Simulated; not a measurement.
# GaFe3: properties at the relaxed cell, part 2 of 2

Aim: for GaFe3, compute bands, density of states and charges and compare with the cell as listed.

DFT r2SCAN, scalar-relativistic, plane waves, PAW. Earlier steps stand in the parts before.

## 3. Back to the database's cell

input.yaml

```yaml
crystal:
  lattice:
    - [3.701, 0.0, 0.0]
    - [0.0, 3.701, 0.0]
    - [0.0, 0.0, 3.701]
  atoms:
    - { symbol: Ga, position: [0.0, 0.0, 0.0], spin: -0.19 }
    - { symbol: Fe, position: [0.0, 0.5, 0.5], spin: 2.85 }
    - { symbol: Fe, position: [0.5, 0.0, 0.5], spin: 2.85 }
    - { symbol: Fe, position: [0.5, 0.5, 0.0], spin: 2.85 }
basis:
  ecutwfc: 500
kpoints:
  mp_grid: { grid: [12, 12, 12] }
hamiltonian:
  xc: r2scan
scf:
  occupations: { method: gaussian, width: 0.1 }
output:
  forces: true
  stress: true
  eigenvalues: true
  populations: true
  write_density: true
  write_potential: true
  elf: true
  volumetric_format: npy
magnetization:
  spin_polarized: true
```

Launch:

```bash
> dft run input.yaml --threads 1 --pin off --max-ram 2560MiB --backend cpu --events-out ev --progress --plain --runs-dir out
```

Log:

```text
Warning: RAYON_NUM_THREADS=1 ignored (pool sized by the plan → 1); use --threads N
Engine: dft, aarch64-unknown-linux-gnu
Pseudopotentials: kind: paw
Pseudopotential: Ga, paw, valence charge 13, recommended cutoff 500 eV (meta_gga), Ga.paw
Pseudopotential: Fe, paw, valence charge 16, recommended cutoff 500 eV (meta_gga), Fe.paw
Functional definition: r2SCAN
  parameter k0 = 0.174
  parameter k1 = 0.065
  parameter a1 = 4.9479
  exchange = r2scan_x(k0 = k0, k1 = k1, a1 = a1)
  correlation = r2scan_c
Crystal: 4 atoms, lattice volume = 50.694 Å³
Basis set: ecut = 500 eV, 1309 PW (Γ), exchange–correlation on 108×108×108 points (64 copies of the dense FFT grid, shifted against one another)
Bands: 42, of which v1, the nominal top of the filled ones, is band 31 counted from 1 (30 counted from 0)
Symmetry: 48 space group operations
Space group: Pm-3m (ITA 221), of the structure as read, at distance tolerance 3.7e-5 Å
Magnetic group: BNS 221.92 (UNI 1594), of the structure as read, at distance tolerance 3.7e-5 Å
k-points: 84 of 1728
Non-local potential: Ga, projectors of the file, l = 0: 2, l = 1: 2, l = 2: 3, l = 3: 1
Non-local potential: Fe, projectors of the file, l = 0: 3, l = 1: 2, l = 2: 3, l = 3: 1
PAW form: soft (Blöchl's): semilocal exchange-correlation on the pseudo side does not see the compensation charge
PAW frozen core: Ga, regenerated for the run's functional (the file was generated under x = pbe(κ = 0.804, μ = 0.2195149727645171), c = pbe(β = 0.06672455060314922))
PAW frozen core: Fe, regenerated for the run's functional (the file was generated under x = pbe(κ = 0.804, μ = 0.2195149727645171), c = pbe(β = 0.06672455060314922))
PAW one-centre angular grid: Ga, 590 points (default); XC on 160 Gauss nodes
PAW one-centre angular grid: Fe, 590 points (default); XC on 160 Gauss nodes
Initial density: superposition of atomic densities (chi_scale 0.1, normalization cell)
Starting moments: Σ|m| = 8.74 μB on 4 of 4 sites
Initial wavefunctions: pseudopotential atomic-orbital guess
Functional: x = r2scan, c = r2scan; τ floored in thin density (d = 2e-4 eV/Å³)
iter 1 solved again at ethr=2.68e-3 eV; its pass at ethr=3.10e-3 eV (dr2=1.63e0 eV) is discarded
SCF iter   1: F=—  HF=-17245.358653 eV  |F-HF|=—  |Δ(HF+E_count)|=         —  Δρ=6.09e-2 (↑2.13e-2 ↓6.09e-2)  dr2=2.05e0  dr2_τ=1.63e-2  dr2_m=3.27e-1  M=7.688 μB ∫|m|=8.332 μB  β_m=1.00  ethr=2.68e-3  ⟨swp⟩=2.8  Hψ=35976  notcnv=0
Mixer restart at iter 1: flushing history
preconditioner: auto → Kerker (q_TF=auto, 2.814 Å⁻¹)  [metal: Δε(μ)=0.008 eV  Ē_g=11.502 eV  σ=0.100 eV  W_gap=0.04  n_scr=18 (ndim 8)  ℏωp=31.7 eV  f_vac=0.000  D(μ)=3.61/eV (n_scr^D=32)]
spin=Collinear: Kerker preconditioning applied to the charge; magnetization (m = ρ↑ − ρ↓) channel mixes plain (no charge-response kernel on spin).
SCF iter   2: F=—  HF=-17245.935936 eV  |F-HF|=—  |Δ(HF+E_count)|=   5.77e-1  Δρ=2.13e-2 (↑1.32e-2 ↓2.13e-2)  dr2=4.90e-1  dr2_τ=5.90e-3  dr2_m=3.05e-2  M=7.506 μB ∫|m|=8.548 μB  β_m=1.00  ethr=2.68e-3  ⟨swp⟩=3.3  Hψ=13287  notcnv=0  defer=181  κ⁻¹=1.0e0(r=1)
SCF iter   3: F=—  HF=-17247.210241 eV  |F-HF|=—  |Δ(HF+E_count)|=    1.27e0  Δρ=1.20e-2 (↑1.19e-2 ↓1.20e-2)  dr2=3.22e-1  dr2_τ=9.80e-4  dr2_m=1.91e-4  M=7.449 μB ∫|m|=8.635 μB  β_m=1.00  ethr=8.04e-4  ⟨swp⟩=2.0  Hψ=9708  notcnv=0  defer=573  κ⁻¹=2.1e-2(r=2)
SCF iter   4: F=—  HF=-17248.298059 eV  |F-HF|=—  |Δ(HF+E_count)|=    1.09e0  Δρ=7.59e-3 (↑6.99e-3 ↓7.59e-3)  dr2=1.53e-1  dr2_τ=2.47e-4  dr2_m=4.31e-4  M=7.430 μB ∫|m|=8.661 μB  β_m=1.00  ethr=5.28e-4  ⟨swp⟩=2.6  Hψ=10886  notcnv=0  defer=573  κ⁻¹=1.2e-2(r=3)
SCF iter   5: F=—  HF=-17248.223812 eV  |F-HF|=—  |Δ(HF+E_count)|=         —  Δρ=4.05e-3 (↑4.05e-3 ↓3.50e-3)  dr2=2.58e-2  dr2_τ=2.40e-4  dr2_m=3.31e-4  M=7.422 μB ∫|m|=8.630 μB  β_m=1.00  ethr=2.51e-4  ⟨swp⟩=2.7  Hψ=15409  notcnv=0  defer=552
Mixer restart at iter 5: flushing history
SCF iter   6: F=—  HF=-17248.294682 eV  |F-HF|=—  |Δ(HF+E_count)|=   7.09e-2  Δρ=2.72e-3 (↑2.72e-3 ↓2.57e-3)  dr2=1.22e-2  dr2_τ=8.69e-5  dr2_m=2.43e-5  M=7.420 μB ∫|m|=8.639 μB  β_m=1.00  ethr=4.23e-5  ⟨swp⟩=3.0  Hψ=13532  notcnv=0  defer=550  κ⁻¹=1.0e0(r=1)
SCF iter   7: F=—  HF=-17248.380136 eV  |F-HF|=—  |Δ(HF+E_count)|=   8.55e-2  Δρ=1.62e-3 (↑1.41e-3 ↓1.62e-3)  dr2=1.85e-3  dr2_τ=3.77e-5  dr2_m=3.14e-5  M=7.423 μB ∫|m|=8.652 μB  β_m=1.00  ethr=2.00e-5  ⟨swp⟩=2.0  Hψ=13566  notcnv=0  defer=551  κ⁻¹=1.5e-2(r=2)
SCF iter   8: F=—  HF=-17248.382572 eV  |F-HF|=—  |Δ(HF+E_count)|=   2.44e-3  Δρ=1.41e-3 (↑1.19e-3 ↓1.41e-3)  dr2=1.36e-3  dr2_τ=3.43e-5  dr2_m=1.03e-5  M=7.427 μB ∫|m|=8.653 μB  β_m=1.00  ethr=3.03e-6  ⟨swp⟩=1.0  Hψ=7056  notcnv=0  defer=551  κ⁻¹=2.9e-3(r=3)
SCF iter   9: F=—  HF=-17248.392110 eV  |F-HF|=—  |Δ(HF+E_count)|=   9.54e-3  Δρ=4.66e-4 (↑3.36e-4 ↓4.66e-4)  dr2=9.18e-5  dr2_τ=5.39e-6  dr2_m=1.79e-5  M=7.441 μB ∫|m|=8.667 μB  β_m=1.00  ethr=2.22e-6  ⟨swp⟩=2.0  Hψ=12986  notcnv=0  defer=551  κ⁻¹=7.9e-4(r=4)
SCF iter  10: F=—  HF=-17248.394379 eV  |F-HF|=—  |Δ(HF+E_count)|=   2.27e-3  Δρ=2.42e-4 (↑2.42e-4 ↓1.57e-4)  dr2=3.27e-5  dr2_τ=2.74e-7  dr2_m=1.74e-6  M=7.445 μB ∫|m|=8.673 μB  β_m=1.00  ethr=1.50e-7  ⟨swp⟩=2.0  Hψ=12231  notcnv=0  defer=551  κ⁻¹=1.6e-4(r=5)
SCF iter  11: F=—  HF=-17248.394876 eV  |F-HF|=—  |Δ(HF+E_count)|=   4.97e-4  Δρ=1.32e-4 (↑1.26e-4 ↓1.32e-4)  dr2=1.97e-5  dr2_τ=1.61e-7  dr2_m=3.37e-8  M=7.444 μB ∫|m|=8.673 μB  β_m=1.00  ethr=5.37e-8  ⟨swp⟩=2.0  Hψ=12176  notcnv=0  defer=551  κ⁻¹=6.7e-5(r=6)
SCF iter  12: F=—  HF=-17248.395053 eV  |F-HF|=—  |Δ(HF+E_count)|=   1.77e-4  Δρ=7.26e-5 (↑7.26e-5 ↓4.26e-5)  dr2=4.41e-6  dr2_τ=1.40e-8  dr2_m=1.42e-7  M=7.446 μB ∫|m|=8.675 μB  β_m=1.00  ethr=3.23e-8  ⟨swp⟩=2.0  Hψ=12218  notcnv=0  defer=551  κ⁻¹=2.8e-5(r=7)
SCF iter  13: F=—  HF=-17248.395047 eV  |F-HF|=—  |Δ(HF+E_count)|=   6.51e-6  Δρ=2.41e-5 (↑2.41e-5 ↓2.30e-5)  dr2=3.01e-7  dr2_τ=1.49e-8  dr2_m=6.55e-9  M=7.446 μB ∫|m|=8.676 μB  β_m=1.00  ethr=7.23e-9  ⟨swp⟩=2.0  Hψ=12203  notcnv=0  defer=551  κ⁻¹=3.5e-6(r=8)
SCF iter  14: F=—  HF=-17248.395055 eV  |F-HF|=—  |Δ(HF+E_count)|=   8.59e-6  Δρ=1.28e-5 (↑1.28e-5 ↓9.67e-6)  dr2=8.17e-8  dr2_τ=1.82e-9  dr2_m=6.83e-9  M=7.446 μB ∫|m|=8.676 μB  β_m=1.00  ethr=4.94e-10  ⟨swp⟩=2.0  Hψ=12234  notcnv=0  defer=551  κ⁻¹=4.1e-7(r=8)
SCF iter  15: F=—  HF=-17248.395056 eV  |F-HF|=—  |Δ(HF+E_count)|=   8.69e-7  Δρ=8.89e-6 (↑8.89e-6 ↓6.34e-6)  dr2=6.06e-8  dr2_τ=4.79e-10  dr2_m=1.28e-9  M=7.446 μB ∫|m|=8.676 μB  β_m=1.00  ethr=1.34e-10  ⟨swp⟩=2.0  Hψ=12221  notcnv=0  defer=551  κ⁻¹=4.9e-6(r=8)
SCF iter  16: F=-17248.395056 eV  HF=-17248.395056 eV  |F-HF|=6.31e-9  |Δ(HF+E_count)|=   7.09e-8  Δρ=2.11e-6 (↑2.11e-6 ↓1.79e-6)  dr2=2.43e-9  dr2_τ=3.60e-11  dr2_m=2.39e-10  M=7.446 μB ∫|m|=8.676 μB  ethr=9.94e-11  ⟨swp⟩=10.0  Hψ=43100  notcnv=0
SCF 1 converged in 16 iterations: F = -17248.395056 eV  dr2 = 2.43e-9
this state was not tested for a lower state beside it, because the mixer in use, unlike msr1, does not test its closes by its own steps (another_mixer; see scf.mixing.algorithm and scf.lower_state_search)
SCF converged after 16 iterations
Magnetization: 7.4461 μB (34.2231 up, 26.7769 down)
Absolute magnetization: 8.6702 μB (∫|ρ↑−ρ↓|, with the PAW one-centre terms)
Spin contamination: 0.3776 ħ² per cell (⟨S²⟩ above its minimum at these occupations)
Per-site moments (μB) at R_I (Å): [(-0.17956575415704973, 1.0795134063332077), (2.6735005672761774, 1.0795134063332077), (2.6735005672761765, 1.0795134063332077), (2.6735005672761787, 1.0795134063332077)]
Free energy (F): -17248.395056 eV
Harris-Foulkes:  -17248.395056 eV  (|F-HF|=6.31e-9)
Internal energy: -17248.384051 eV  (E = F + TS)
E sigma→0 (E₀):  -17248.389554 eV
Entropy (-TS):   -0.011005 eV (-2.751 meV/atom)
Fermi energy:    16.296735 eV
--- Per-component energies (eV) ---
  E_band       = -773.843901
  E_kinetic    = 1160.447477
  E_local      = -8152.179898  (includes V_loc(G=0)·N_el)
  E_nonlocal   = 1096.752799
  E_hartree    = 3516.513497
  E_xc         = -400.944800
  E_vxc        = -562.482607  (∫ρ·V_xc dr)
  E_paw        = -6140.699515  (= ΣΔE_a)
  E_vpaw       = -1388.956455  (= ΣTr[D̂ρ^β])
  E_aug_tail   = 0.000812  (compensation charges beyond the density's cutoff)
  E_vtau       = 39.545507  (kinetic-family band-sum trace: ∫τ·v_τ [+ j·A + Jᵃ·Aᵃ] dr)
  E_ewald      = -8326.752927
  E_core_change = -1.521495  (= ΣΔE_core)
  E_smearing   = -0.011005  (= −TS)
  E_closure    = 0.000000  (closes the sum)
  Σ components = -17248.395056   (vs F -17248.395056, Δ=0.00e0)
--- Forces (eV/Å), atoms counted from 1 ---
  atom   1  Ga    -0.00000000     0.00000000    -0.00000000
  atom   2  Fe     0.00000000     0.00000000     0.00000000
  atom   3  Fe     0.00000000    -0.00000000     0.00000000
  atom   4  Fe     0.00000000    -0.00000000    -0.00000000
  max |Σ_I F_I| component: 2.16e-28 eV/Å
--- Stress (GPa, compression-positive) ---
       -7.156182      -0.000000       0.000000
        0.000000      -7.156182       0.000000
        0.000000       0.000000      -7.156182
  P = ⅓ Tr σ = -7.1562 GPa (-71.562 kbar)
--- Band table (eV; the first three rows and the last of 168) ---
  k-point 0 ↑: bands = ["-76.0406", "-75.9961", "-75.9961", "-40.8264", "-40.8264", "-40.8264", "-40.7662", "-40.7662", "-40.7662", "-40.5242", "-40.5242", "-40.5242", "1.1883", "1.1883", "1.2257", "1.2257", "1.2257", "5.6718", "10.5714", "11.7821", "11.7821", "12.0385", "12.0385", "12.0385", "13.6142", "13.6142", "13.6142", "14.1715", "14.1715", "14.7632", "15.3789", "15.3789", "15.3789", "16.6284", "16.6284", "16.6284", "21.2128", "23.2132", "23.2132", "27.3475", "27.3475", "27.3475"]
  k-point 1 ↑: bands = ["-76.0399", "-75.9968", "-75.9961", "-40.8250", "-40.8250", "-40.8247", "-40.7667", "-40.7667", "-40.7664", "-40.5263", "-40.5251", "-40.5251", "1.1897", "1.1931", "1.2261", "1.2263", "1.2263", "5.7528", "10.6079", "11.7413", "11.8286", "12.0463", "12.0463", "12.0558", "13.5719", "13.5719", "13.5932", "14.1308", "14.1707", "14.7318", "15.2018", "15.2018", "15.3790", "16.1847", "16.9169", "16.9169", "21.4533", "23.2186", "23.6103", "27.0538", "27.1608", "27.1608"]
  k-point 2 ↑: bands = ["-76.0379", "-75.9987", "-75.9961", "-40.8210", "-40.8210", "-40.8199", "-40.7682", "-40.7682", "-40.7667", "-40.5321", "-40.5276", "-40.5276", "1.1934", "1.2060", "1.2272", "1.2279", "1.2279", "5.9937", "10.7046", "11.6000", "11.9633", "12.0651", "12.0651", "12.1057", "13.4718", "13.4718", "13.5334", "14.0097", "14.1667", "14.6406", "14.8791", "14.8791", "15.2774", "15.3793", "17.5568", "17.5568", "21.7580", "23.2352", "24.7862", "26.4111", "26.4255", "26.4255"]
  k-point 83 ↓: bands = ["-71.9329", "-71.9329", "-71.9329", "-36.8339", "-36.8339", "-36.8339", "-36.7694", "-36.6322", "-36.6322", "-36.6322", "-36.4675", "-36.4675", "1.1564", "1.1564", "1.1564", "1.2619", "1.2619", "9.4341", "13.2487", "13.2487", "13.2487", "13.3742", "13.3742", "13.3742", "15.4340", "16.0788", "16.0788", "16.0788", "18.0466", "18.0466", "18.0466", "18.0734", "18.0734", "18.4636", "18.4636", "18.4636", "20.2289", "22.3924", "22.3924", "22.3924", "34.5233", "34.5233"]
--- Löwdin populations: 4 sites ---
  site symbol       q [e]    m [muB]
     0     Ga     14.0656    -0.4825
     1     Fe     15.4656     2.7006
     2     Fe     15.4656     2.7006
     3     Fe     15.4656     2.7006
  spilling = 0.008812 (of n_electrons = 61.000000)
```

Wall time 2 min (1 thread of Arm Neoverse V1, shared host); peak memory 0.68 GiB.

Per atom:

```
atom  moment in the atom's sphere (μB)  Löwdin electrons
 Ga1                             -0.18             14.07
 Fe2                              2.67             15.47
 Fe3                              2.67             15.47
 Fe4                              2.67             15.47
```

The Löwdin counts miss 0.54 of the 61 electrons, which the atomic orbitals do not span, so they are no charges.

Density in a lattice plane of the grid's cell (edges 3.70 and 3.70 Å, at 0.000 of the third edge), which holds Ga and Fe.

Ten even steps from '0' (0.17 e/Å³) to '9' (52.44 e/Å³):
```
642000000000000000000024
211000000000000000000011
000000000000000000000000
000000000000000000000000
000000000000000000000000
000000000000000000000000
000000000000100000000000
000000000012221000000000
000000000124442100000000
000000000135553100000000
000000000124442100000000
000000000012221000000000
000000000000100000000000
000000000000000000000000
000000000000000000000000
000000000000000000000000
000000000000000000000000
211000000000000000000011
642000000000000000000024
973100000000000000000137
```
Columns run along the first of these edges and rows up along the second, over one cell in 24 and 20 even steps from the bottom left corner. Atoms in the plane (fractional): Ga at (0.00, 0.00), Fe at (0.50, 0.50).

ELF in the same plane.

Ten even steps from ' ' (0.03) to '@' (0.87):
```
        ..::::----==----------==----::::..      
      ..::::--------------------------::::..    
  ....::::::--------::::::::::--------::::::....
::::::::::------::::..........::::------::::::::
::::::--------::..................::--------::::
------------::......::::::::::......::----------
----------::......::==++++++==::......::--------
--------::......::==**######**==::......::------
------::::....::==**##@@@@@@##**==::....::::----
------::......::==**%%@@@@@@%%**==::......::----
------::::....::==**##@@@@@@##**==::....::::----
--------::......::==**######**==::......::------
----------::......::==++++++==::......::--------
------------::......::::::::::......::----------
::::::--------::..................::--------::::
::::::::::------::::..........::::------::::::::
  ....::::::--------::::::::::--------::::::....
      ..::::--------------------------::::..    
        ..::::----==----------==----::::..      
==..    ..::::----==----------==----::::..    ..
```
Columns run along the first of these edges and rows up along the second, over one cell in 24 and 20 even steps from the bottom left corner. Atoms in the plane (fractional): Ga at (0.00, 0.00), Fe at (0.50, 0.50).

Both are smooth fields of the valence electrons: close to the nuclei they are not physical.

Spin density (up less down) in a lattice plane of the grid's cell (edges 3.70 and 3.70 Å, at 0.000 of the third edge), which holds Ga and Fe.

Ten even steps from '0' (-0.03 e/Å³) to '9' (6.22 e/Å³):
```
000000000000000000000000
000000000000000000000000
000000000000000000000000
000000000000000000000000
000000000000000000000000
000000000000000000000000
000000000011111000000000
000000000134443100000000
000000001247874210000000
000000001258985210000000
000000001247874210000000
000000000134443100000000
000000000011111000000000
000000000000000000000000
000000000000000000000000
000000000000000000000000
000000000000000000000000
000000000000000000000000
000000000000000000000000
000000000000000000000000
```
Columns run along the first of these edges and rows up along the second, over one cell in 24 and 20 even steps from the bottom left corner. Atoms in the plane (fractional): Ga at (0.00, 0.00), Fe at (0.50, 0.50).

Maxima of ELF outside the ion cores: 0.48 beside Ga, off the lines to its neighbours, 1.3 Å from Ga.

## 4. Summary of results

What follows sums up all 2 parts.

```
                 quantity                                                             value
                      gap                                                      none (metal)
states at the Fermi level                                              1.45 per eV per cell
            Bader charges                                              Ga -0.10, Fe +0.03 e
              listed cell  15.0 meV/atom above the relaxed cell, -7.2 GPa, gap none (metal)
```

It comes out metallic. Of the projected weight within 0.25 eV of the Fermi level, the largest part is Fe 3d (80 %). Bader charges reach 0.1 e, so charge transfer in this metal is small. The listed cell costs 15.0 meV/atom and carries a pressure of -7.2 GPa at this level. Other magnetic orders or occupations could lie lower; they were not searched in full.
